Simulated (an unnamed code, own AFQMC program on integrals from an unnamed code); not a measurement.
**WHCl₂+ (quintet): AFQMC on the coupled-cluster ladder, def2-SVP**

Aim: compute WHCl₂+ (quintet) with auxiliary-field quantum Monte Carlo on the same integrals as coupled cluster, and set the energies side by side.

Method: def2-SVP, frozen cores; program: unnamed code, Gaussian basis, and an in-house AFQMC program on its integrals; all values are calculated.

To be run: PBE (unrestricted); CCSD(T) on UHF; r2SCAN (unrestricted); PBE0 (unrestricted); B3LYP (unrestricted); CCSDT(Q) on UHF; wB97M-V (unrestricted); B2PLYP (unrestricted); CCSD(T) on UHF; MP2 on UHF; PBE (unrestricted); r2SCAN (unrestricted); PBE0 (unrestricted); B3LYP (unrestricted); wB97M-V (unrestricted); B2PLYP (unrestricted); Phaseless AFQMC, CISD trial on UHF.

1 further run of the same task is left out (it didn't finish).

## 1. The system

The geometry is a PBE0/def2-TZVP stationary point (not a proven minimum) of the parent state, kept for this charge and spin. No spin-orbit coupling is included. Elements past krypton take def2 core potentials.

4 atoms, charge 1, spin multiplicity 5.

Atoms are counted from 1 here; the program's logs count them from 0.

Bond lengths: W1–Cl2 2.252 Å, W1–Cl3 2.252 Å, W1–H4 1.716 Å. Angles: Cl2–W1–Cl3 128.7°, Cl2–W1–H4 115.6°, Cl3–W1–H4 115.6°.

Coordinates:

```xyz
4

W     0.0000   -0.2634    0.0000
Cl    0.0000    0.7110   -2.0304
Cl    0.0000    0.7110    2.0304
H     0.0000   -1.9793    0.0000
```

## 2. PBE (unrestricted)

in.yaml reads:

```yaml
crystal:
  periodic: [false, false, false]
  atoms:
    - {symbol: W, position_ang: [0.000000, -0.263362, 0.000000]}
    - {symbol: Cl, position_ang: [0.000000, 0.710962, -2.030431]}
    - {symbol: Cl, position_ang: [0.000000, 0.710962, 2.030431]}
    - {symbol: H, position_ang: [0.000000, -1.979343, 0.000000]}
basis:
  gaussian: {orbitals: def2-SVP}
total_charge: 1
magnetization: {spin_polarized: true, initial_magnetization: 4}
hamiltonian: {xc: {name: PBE}}
output: {orbitals: {seedname: orbitals}}
```

Launch:

```
> dft run in.yaml --threads 1 --pin off --events-out ev --progress --plain --max-ram 5632MiB --backend cpu
```

The log of the run:

```text
Functional definition: PBE
  name "PBE"
  cite "Perdew, Burke & Ernzerhof, Phys. Rev. Lett. 77, 3865 (1996) doi:10.1103/PhysRevLett.77.3865"
  parent pbe
  parameter kappa = 0.804
  parameter beta = 0.06672455060314922
  exchange = pbe_x(kappa = kappa, mu = beta*pi^2/3)
  correlation = pbe_c(beta = beta)
755 factors; their error is unknown
mean field evaluation 1: about -26857.2308 eV, gradient 2.1e1 eV
mean field evaluation 2: about -26850.8101 eV, gradient 3.7e1 eV
mean field evaluation 4: about -26859.1440 eV, gradient 8.7e0 eV
mean field evaluation 8: about -26859.7763 eV, gradient 1.5e-1 eV
mean field evaluation 16: about -26859.7260 eV, gradient 7.4e-3 eV
mean field evaluation 32: about -26858.5912 eV, gradient 9.2e0 eV
mean field evaluation 64: about -26859.6127 eV, gradient 2.0e0 eV
mean field evaluation 96: about -26859.1960 eV, gradient 1.5e0 eV
mean field evaluation 128: about -26857.7473 eV, gradient 4.6e0 eV
mean field evaluation 160: about -26857.0876 eV, gradient 8.6e-1 eV
mean field evaluation 192: about -26859.7260 eV, gradient 5.2e-6 eV
mean field -26859.72601438 eV, -987.0767248521 hartree, gradient 5.2e-6 eV, S^2 6.006054; 13 other end points of the search recorded, 0 dependent functions left out
reference -26859.72606447 eV, -987.0767266932 hartree; 26, 22 occupied and 47, 51 virtual orbitals, 755 factors
Total energy: -26859.72606447 eV, -987.0767266932 hartree
```

It took 27 s on 1 thread of AMD EPYC 7R13 (Zen 3), shared host; peak memory 1.8 GiB.

From the report: ⟨S²⟩ of the determinant 6.006 (pure quintet: 6.00).

## 3. CCSD(T) on UHF

Changes to in.yaml since step 2:

```diff
@@ -11,3 +11,2 @@
 magnetization: {spin_polarized: true, initial_magnetization: 4}
-hamiltonian: {xc: {name: PBE}}
-output: {orbitals: {seedname: orbitals}}
+correlation: {method: ccsd_t, electrons: outside_noble_gas, hamiltonian_folder: ham}
```

Launch:

```
> dft run in.yaml --threads 1 --pin off --events-out ev --progress --plain --max-ram 16896MiB --backend cuda --devices 0, --max-vram 18GiB
```

The log of the run, shortened:

```text
Functional definition: HF
  name "HF"
  cite "Fock, Z. Phys. 61, 126 (1930) doi:10.1007/BF01340294"
  parent pbe
[...]
687 factors; integrals over basis functions are off by at most 1.4e-3 eV
[...]
mean field -26812.70294393 eV, -985.3486588864 hartree, gradient 7.8e-6 eV, S^2 6.042845; 40 other end points of the search recorded, 0 dependent functions left out
determinant -26812.70294393 eV, -985.3486588864 hartree, with singles and doubles -26823.44288585 eV, -985.7433444724 hartree
determinant -26812.63824415 eV, -985.3462812134 hartree, with singles and doubles -26823.29385886 eV, -985.7378678316 hartree
determinant -26812.51825013 eV, -985.3418715147 hartree, with singles and doubles -26823.29722293 eV, -985.7379914587 hartree
determinant -26812.45601212 eV, -985.3395843099 hartree, with singles and doubles -26823.17275844 eV, -985.7334174730 hartree
[...]
determinant -26812.45601212 eV, -985.3395843099 hartree, with singles and doubles -26823.20737117 eV, -985.7346894674 hartree
determinant -26811.89281115 eV, -985.3188870562 hartree, with singles and doubles -26823.20239213 eV, -985.7345064912 hartree
determinant -26811.82729312 eV, -985.3164793129 hartree, with singles and doubles -26823.21286938 eV, -985.7348915231 hartree
determinant -26811.53585339 eV, -985.3057691002 hartree, with singles and doubles -26822.91374160 eV, -985.7238987798 hartree
14 core orbitals not correlated: weight in the atoms' cores, before any rotation towards them, 0.997 or more for the frozen orbitals, at most 0.002 for the correlated occupied ones
reference -26812.70294393 eV, -985.3486588864 hartree; 12, 8 occupied and 47, 51 virtual orbitals, 687 factors
second order -9.95259786 eV of doubles, -0.00000000 eV of singles
cycle   1  -10.80504054 eV  change    7.5e-7 eV  update   2.8e-6
perturbative correction -0.50286300 eV, -0.0184798744 hartree
Total energy: -26824.01084746 eV, -985.7642166767 hartree
```

It took 41 s on 1 × NVIDIA H100 80GB HBM3 with 1 thread of AMD EPYC 7R13 (Zen 3), shared host; peak host memory 1.8 GiB.

From the report: ⟨S²⟩ of the determinant 6.043 (pure quintet: 6.00); correlation -11.3079 eV; T1 0.059; largest double amplitude 0.05.

This run also writes the integrals to the folder ham.

## 4. r2SCAN (unrestricted)

Changes to in.yaml since step 3:

```diff
@@ -11,2 +11,2 @@
 magnetization: {spin_polarized: true, initial_magnetization: 4}
-correlation: {method: ccsd_t, electrons: outside_noble_gas, hamiltonian_folder: ham}
+hamiltonian: {xc: {name: r2SCAN}}
```

Launch:

```
> dft run in.yaml --threads 1 --pin off --events-out ev --progress --plain --max-ram 5632MiB --backend cpu
```

The log of the run, shortened:

```text
Functional definition: r2SCAN
  name "r2SCAN"
  cite "Furness, Kaplan, Ning, Perdew & Sun, J. Phys. Chem. Lett. 11, 8208 (2020) doi:10.1021/acs.jpclett.0c02405"
  cite "Furness, Kaplan, Ning, Perdew & Sun, J. Phys. Chem. Lett. 11, 9248 (2020) doi:10.1021/acs.jpclett.0c03077"
  parent r2scan
[...]
755 factors; their error is unknown
[...]
mean field -26868.32982461 eV, -987.3929090464 hartree, gradient 7.3e-6 eV, S^2 6.010043; 14 other end points of the search recorded, 0 dependent functions left out
reference -26868.32984633 eV, -987.3929098444 hartree; 26, 22 occupied and 47, 51 virtual orbitals, 755 factors
Total energy: -26868.32984633 eV, -987.3929098444 hartree
```

Wall time 66 s (1 thread of AMD EPYC 7R13 (Zen 3), shared host); peak memory 1.8 GiB.

From the report: ⟨S²⟩ of the determinant 6.010 (pure quintet: 6.00).

## 5. PBE0 (unrestricted)

Changes to in.yaml since step 4:

```diff
@@ -11,2 +11,3 @@
 magnetization: {spin_polarized: true, initial_magnetization: 4}
-hamiltonian: {xc: {name: r2SCAN}}
+hamiltonian: {xc: {name: PBE0}}
+output: {orbitals: {seedname: orbitals}}
```

The command is unchanged.

The log of the run, shortened:

```text
Functional definition: PBE0
  name "PBE0"
  cite "Adamo & Barone, J. Chem. Phys. 110, 6158 (1999) doi:10.1063/1.478522"
  cite "Perdew, Burke & Ernzerhof, Phys. Rev. Lett. 77, 3865 (1996) doi:10.1103/PhysRevLett.77.3865"
  parent pbe
[...]
687 factors; integrals over basis functions are off by at most 1.4e-3 eV
[...]
mean field -26860.05605194 eV, -987.0888535089 hartree, gradient 9.1e-6 eV, S^2 6.010305; 6 other end points of the search recorded, 0 dependent functions left out
reference -26860.05608845 eV, -987.0888548507 hartree; 26, 22 occupied and 47, 51 virtual orbitals, 687 factors
Total energy: -26860.05608845 eV, -987.0888548507 hartree
```

It took 13 s on 1 thread of AMD EPYC 7R13 (Zen 3), shared host; peak memory 1.8 GiB.

From the report: ⟨S²⟩ of the determinant 6.010 (pure quintet: 6.00).

## 6. B3LYP (unrestricted)

Changes to in.yaml since step 5:

```diff
@@ -11,3 +11,2 @@
 magnetization: {spin_polarized: true, initial_magnetization: 4}
-hamiltonian: {xc: {name: PBE0}}
-output: {orbitals: {seedname: orbitals}}
+hamiltonian: {xc: {name: B3LYP}}
```

Launched as before.

The log of the run, shortened:

```text
Functional definition: B3LYP
  name "B3LYP"
  cite "Stephens, Devlin, Chabalowski & Frisch, J. Phys. Chem. 98, 11623 (1994) doi:10.1021/j100096a001"
  cite "Becke, Phys. Rev. A 38, 3098 (1988) doi:10.1103/PhysRevA.38.3098"
  cite "Lee, Yang & Parr, Phys. Rev. B 37, 785 (1988) doi:10.1103/PhysRevB.37.785"
  cite "Vosko, Wilk & Nusair, Can. J. Phys. 58, 1200 (1980) doi:10.1139/p80-159"
[...]
687 factors; integrals over basis functions are off by at most 1.4e-3 eV
[...]
mean field -26870.03758920 eV, -987.4556682376 hartree, gradient 3.9e-6 eV, S^2 6.008294; 14 other end points of the search recorded, 0 dependent functions left out
reference -26870.03783253 eV, -987.4556771797 hartree; 26, 22 occupied and 47, 51 virtual orbitals, 687 factors
Total energy: -26870.03783253 eV, -987.4556771797 hartree
```

Run time: 25 s. Hardware: 1 thread of AMD EPYC 7R13 (Zen 3), shared host; peak memory 1.8 GiB.

From the report: ⟨S²⟩ of the determinant 6.008 (pure quintet: 6.00).

## 7. CCSDT(Q) on UHF

Changes to in.yaml since step 6:

```diff
@@ -11,2 +11,2 @@
 magnetization: {spin_polarized: true, initial_magnetization: 4}
-hamiltonian: {xc: {name: B3LYP}}
+correlation: {method: ccsdt_q, electrons: outside_noble_gas}
```

Launch:

```
> dft run in.yaml --threads 1 --pin off --events-out ev --progress --plain --max-ram 16896MiB --backend cuda --devices 0, --max-vram 18GiB
```

The log of the run, shortened:

```text
Functional definition: HF
  name "HF"
  cite "Fock, Z. Phys. 61, 126 (1930) doi:10.1007/BF01340294"
  parent pbe
[...]
1280 factors; integrals over basis functions are off by at most 1.8e-7 eV
[...]
mean field -26812.70308587 eV, -985.3486641026 hartree, gradient 7.8e-6 eV, S^2 6.042845; 39 other end points of the search recorded, 0 dependent functions left out
determinant -26812.70308587 eV, -985.3486641026 hartree, with singles and doubles -26823.44302479 eV, -985.7433495783 hartree
determinant -26812.63838554 eV, -985.3462864094 hartree, with singles and doubles -26823.29400263 eV, -985.7378731151 hartree
determinant -26812.51839229 eV, -985.3418767390 hartree, with singles and doubles -26823.29736659 eV, -985.7379967383 hartree
determinant -26812.45616423 eV, -985.3395899000 hartree, with singles and doubles -26823.17290525 eV, -985.7334228682 hartree
[...]
determinant -26811.89295287 eV, -985.3188922643 hartree, with singles and doubles -26823.20253523 eV, -985.7345117502 hartree
determinant -26811.82743397 eV, -985.3164844890 hartree, with singles and doubles -26823.21301334 eV, -985.7348968135 hartree
determinant -26811.53599305 eV, -985.3057742326 hartree, with singles and doubles -26822.91388502 eV, -985.7239040506 hartree
14 core orbitals not correlated: weight in the atoms' cores, before any rotation towards them, 0.997 or more for the frozen orbitals, at most 0.002 for the correlated occupied ones
reference -26812.70308587 eV, -985.3486641026 hartree; 12, 8 occupied and 47, 51 virtual orbitals, 1280 factors
second order -9.95260565 eV of doubles, -0.00000000 eV of singles
cycle   1  -10.21798836 eV  change   -2.7e-1 eV  update   1.6e-1
[...]
cycle  34  -11.40278617 eV  change    1.0e-6 eV  update   5.4e-7
perturbative correction -0.08047400 eV, -0.0029573649 hartree
Total energy: -26824.18634604 eV, -985.7706661304 hartree
```

Wall time 94 s (1 × NVIDIA H100 80GB HBM3 with 1 thread of AMD EPYC 7R13 (Zen 3), shared host); peak host memory 1.8 GiB.

From the report: ⟨S²⟩ of the determinant 6.043 (pure quintet: 6.00); correlation -11.4833 eV; T1 0.084; largest double amplitude 0.09.

## 8. wB97M-V (unrestricted)

Changes to in.yaml since step 7:

```diff
@@ -11,2 +11,3 @@
 magnetization: {spin_polarized: true, initial_magnetization: 4}
-correlation: {method: ccsdt_q, electrons: outside_noble_gas}
+hamiltonian: {xc: {name: wB97M-V}}
+output: {orbitals: {seedname: orbitals}}
```

Launch:

```
> dft run in.yaml --threads 1 --pin off --events-out ev --progress --plain --max-ram 5632MiB --backend cpu
```

The log of the run, shortened:

```text
Functional definition: wB97M-V
  name "wB97M-V"
  cite "Mardirossian & Head-Gordon, J. Chem. Phys. 144, 214110 (2016) doi:10.1063/1.4952647"
  cite "Becke, J. Chem. Phys. 107, 8554 (1997) doi:10.1063/1.475007"
  cite "Vydrov & Van Voorhis, J. Chem. Phys. 133, 244103 (2010) doi:10.1063/1.3521275"
  # Of w^i u^j: cxij and so on, Table III.
[...]
  gx(w, u) = 1 - cx + cx01*u + cx10*w
  gss(w, u) = css00 + css04*u^4 + css10*w + css20*w^2 + css43*w^4*u^3
  gos(w, u) = cos00 + cos10*w + (cos20 + cos21*u)*w^2 + (cos60 + cos61*u)*w^6
[...]
      + integral(e_c_pw_mod_opposite_spin*gos(b97_w_opposite, b97_u_opposite)) + vv10(b, c)
687 factors; integrals over basis functions are off by at most 1.4e-3 eV
157 factors; integrals over basis functions are off by at most 5.7e-4 eV
[...]
mean field -26864.37397537 eV, -987.2475342682 hartree, gradient 6.7e-6 eV, S^2 6.011678; 3 other end points of the search recorded, 0 dependent functions left out
reference -26864.37403241 eV, -987.2475363643 hartree; 26, 22 occupied and 47, 51 virtual orbitals, 687 factors
Total energy: -26864.37403241 eV, -987.2475363643 hartree
```

Run time: 35 s. Hardware: 1 thread of AMD EPYC 7R13 (Zen 3), shared host; peak memory 1.8 GiB.

From the report: ⟨S²⟩ of the determinant 6.012 (pure quintet: 6.00).

## 9. B2PLYP (unrestricted)

Changes to in.yaml since step 8:

```diff
@@ -11,3 +11,3 @@
 magnetization: {spin_polarized: true, initial_magnetization: 4}
-hamiltonian: {xc: {name: wB97M-V}}
-output: {orbitals: {seedname: orbitals}}
+hamiltonian: {xc: {name: B2PLYP}}
+correlation: {electrons: outside_noble_gas}
```

The command is unchanged.

The log of the run, shortened:

```text
Functional definition: B2PLYP
  name "B2PLYP"
  cite "Grimme, J. Chem. Phys. 124, 034108 (2006) doi:10.1063/1.2148954"
  cite "Becke, Phys. Rev. A 38, 3098 (1988) doi:10.1103/PhysRevA.38.3098"
  cite "Lee, Yang & Parr, Phys. Rev. B 37, 785 (1988) doi:10.1103/PhysRevB.37.785"
[...]
687 factors; integrals over basis functions are off by at most 1.4e-3 eV
[...]
mean field -26851.14673420 eV, -986.7614421208 hartree, gradient 4.8e-6 eV, S^2 6.017091; 6 other end points of the search recorded, 0 dependent functions left out
14 core orbitals not correlated: weight in the atoms' cores, before any rotation towards them, 0.998 or more for the frozen orbitals, at most 0.002 for the correlated occupied ones
reference -26851.14688591 eV, -986.7614476961 hartree; 12, 8 occupied and 47, 51 virtual orbitals, 687 factors
second order -13.67652516 eV of doubles, -0.00000000 eV of singles
Total energy: -26854.83954770 eV, -986.8971505140 hartree
```

Wall time 11 s (1 thread of AMD EPYC 7R13 (Zen 3), shared host); peak memory 1.8 GiB.

From the report: ⟨S²⟩ of the determinant 6.017 (pure quintet: 6.00).

## 10. CCSD(T) on UHF

Changes to in.yaml since step 9:

```diff
@@ -8,6 +8,5 @@
 basis:
-  gaussian: {orbitals: def2-SVP}
+  gaussian: {orbitals: def2-TZVPP}
 total_charge: 1
 magnetization: {spin_polarized: true, initial_magnetization: 4}
-hamiltonian: {xc: {name: B2PLYP}}
-correlation: {electrons: outside_noble_gas}
+correlation: {method: ccsd_t, electrons: outside_noble_gas}
```

Launch:

```
> dft run in.yaml --threads 1 --pin off --events-out ev --progress --plain --max-ram 16896MiB --backend cuda --devices 0, --max-vram 18GiB
```

The log of the run, shortened:

```text
Functional definition: HF
  name "HF"
  cite "Fock, Z. Phys. 61, 126 (1930) doi:10.1007/BF01340294"
  parent pbe
[...]
947 factors; integrals over basis functions are off by at most 1.2e-3 eV
[...]
mean field -26821.99729799 eV, -985.6902200983 hartree, gradient 1.5e-6 eV, S^2 6.059640; 47 other end points of the search recorded, 0 dependent functions left out
determinant -26821.99729799 eV, -985.6902200983 hartree, with singles and doubles -26836.45162139 eV, -986.2214066859 hartree
determinant -26821.99245834 eV, -985.6900422444 hartree, with singles and doubles -26836.55371068 eV, -986.2251583981 hartree
determinant -26821.87966474 eV, -985.6858971560 hartree, with singles and doubles -26836.41801827 eV, -986.2201717938 hartree
determinant -26821.84233117 eV, -985.6845251730 hartree, with singles and doubles -26836.41607663 eV, -986.2201004399 hartree
[...]
determinant -26821.87966474 eV, -985.6858971560 hartree, with singles and doubles -26836.41681980 eV, -986.2201277511 hartree
determinant -26821.84233117 eV, -985.6845251730 hartree, with singles and doubles -26836.42495159 eV, -986.2204265887 hartree
determinant -26821.13667601 eV, -985.6585928239 hartree, with singles and doubles -26836.21154834 eV, -986.2125841641 hartree
determinant -26821.06747638 eV, -985.6560497844 hartree, with singles and doubles -26836.22321166 eV, -986.2130127832 hartree
14 core orbitals not correlated: weight in the atoms' cores, before any rotation towards them, 0.997 or more for the frozen orbitals, at most 0.002 for the correlated occupied ones
reference -26821.99245834 eV, -985.6900422444 hartree; 12, 8 occupied and 128, 132 virtual orbitals, 947 factors
second order -13.64025465 eV of doubles, -0.00000000 eV of singles
cycle   1  -14.58724162 eV  change   -5.7e-7 eV  update   2.7e-6
perturbative correction -0.86917967 eV, -0.0319417637 hartree
Total energy: -26837.44887962 eV, -986.2580552499 hartree
```

Wall time 76 s (1 × NVIDIA H100 80GB HBM3 with 1 thread of AMD EPYC 7R13 (Zen 3), shared host); peak host memory 1.8 GiB.

From the report: ⟨S²⟩ of the determinant 6.039 (pure quintet: 6.00); correlation -15.4564 eV; T1 0.050; largest double amplitude 0.04.

## 11. MP2 on UHF

Changes to in.yaml since step 10:

```diff
@@ -8,5 +8,5 @@
 basis:
-  gaussian: {orbitals: def2-TZVPP}
+  gaussian: {orbitals: "def2-QZVPP.json"}
 total_charge: 1
 magnetization: {spin_polarized: true, initial_magnetization: 4}
-correlation: {method: ccsd_t, electrons: outside_noble_gas}
+correlation: {method: mp2, electrons: outside_noble_gas}
```

Launched as before.

The log of the run, shortened:

```text
Functional definition: HF
  name "HF"
  cite "Fock, Z. Phys. 61, 126 (1930) doi:10.1007/BF01340294"
  parent pbe
[...]
1492 factors; integrals over basis functions are off by at most 9.6e-4 eV
[...]
mean field -26822.77646845 eV, -985.7188540846 hartree, gradient 1.4e-6 eV, S^2 6.059076; 22 other end points of the search recorded, 0 dependent functions left out
14 core orbitals not correlated: weight in the atoms' cores, before any rotation towards them, 0.995 or more for the frozen orbitals, at most 0.002 for the correlated occupied ones
reference -26822.77646845 eV, -985.7188540846 hartree; 12, 8 occupied and 225, 229 virtual orbitals, 1492 factors
second order -14.29851560 eV of doubles, -0.00000000 eV of singles
Total energy: -26837.07498405 eV, -986.2443148410 hartree
```

Wall time 17 s (1 × NVIDIA H100 80GB HBM3 with 1 thread of AMD EPYC 7R13 (Zen 3), shared host); peak host memory 1.8 GiB.

From the report: ⟨S²⟩ of the determinant 6.059 (pure quintet: 6.00).

## 12. PBE (unrestricted)

Changes to in.yaml since step 11:

```diff
@@ -8,5 +8,6 @@
 basis:
-  gaussian: {orbitals: "def2-QZVPP.json"}
+  gaussian: {orbitals: def2-TZVP}
 total_charge: 1
 magnetization: {spin_polarized: true, initial_magnetization: 4}
-correlation: {method: mp2, electrons: outside_noble_gas}
+hamiltonian: {xc: {name: PBE}}
+output: {orbitals: {seedname: orbitals}}
```

Launch:

```
> dft run in.yaml --threads 1 --pin off --events-out ev --progress --plain --max-ram 5632MiB --backend cpu
```

The log of the run, shortened:

```text
Functional definition: PBE
  name "PBE"
  cite "Perdew, Burke & Ernzerhof, Phys. Rev. Lett. 77, 3865 (1996) doi:10.1103/PhysRevLett.77.3865"
  parent pbe
[...]
880 factors; their error is unknown
[...]
mean field -26868.83041646 eV, -987.4113054575 hartree, gradient 2.6e-6 eV, S^2 6.006804; 21 other end points of the search recorded, 0 dependent functions left out
reference -26868.83045707 eV, -987.4113069500 hartree; 26, 22 occupied and 94, 98 virtual orbitals, 880 factors
Total energy: -26868.83045707 eV, -987.4113069500 hartree
```

Run time: 47 s. Hardware: 1 thread of AMD EPYC 7R13 (Zen 3), shared host; peak memory 1.8 GiB.

From the report: ⟨S²⟩ of the determinant 6.007 (pure quintet: 6.00).

## 13. r2SCAN (unrestricted)

Changes to in.yaml since step 12:

```diff
@@ -11,3 +11,2 @@
 magnetization: {spin_polarized: true, initial_magnetization: 4}
-hamiltonian: {xc: {name: PBE}}
-output: {orbitals: {seedname: orbitals}}
+hamiltonian: {xc: {name: r2SCAN}}
```

Launched as before.

The log of the run, shortened:

```text
Functional definition: r2SCAN
  name "r2SCAN"
  cite "Furness, Kaplan, Ning, Perdew & Sun, J. Phys. Chem. Lett. 11, 8208 (2020) doi:10.1021/acs.jpclett.0c02405"
  cite "Furness, Kaplan, Ning, Perdew & Sun, J. Phys. Chem. Lett. 11, 9248 (2020) doi:10.1021/acs.jpclett.0c03077"
  parent r2scan
[...]
880 factors; their error is unknown
[...]
mean field -26877.30552286 eV, -987.7227598732 hartree, gradient 2.7e-6 eV, S^2 6.010793; 14 other end points of the search recorded, 0 dependent functions left out
reference -26877.30553562 eV, -987.7227603418 hartree; 26, 22 occupied and 94, 98 virtual orbitals, 880 factors
Total energy: -26877.30553562 eV, -987.7227603418 hartree
```

Run time: 99 s. Hardware: 1 thread of AMD EPYC 7R13 (Zen 3), shared host; peak memory 1.8 GiB.

From the report: ⟨S²⟩ of the determinant 6.011 (pure quintet: 6.00).

(Continued in part 2 of 2.)
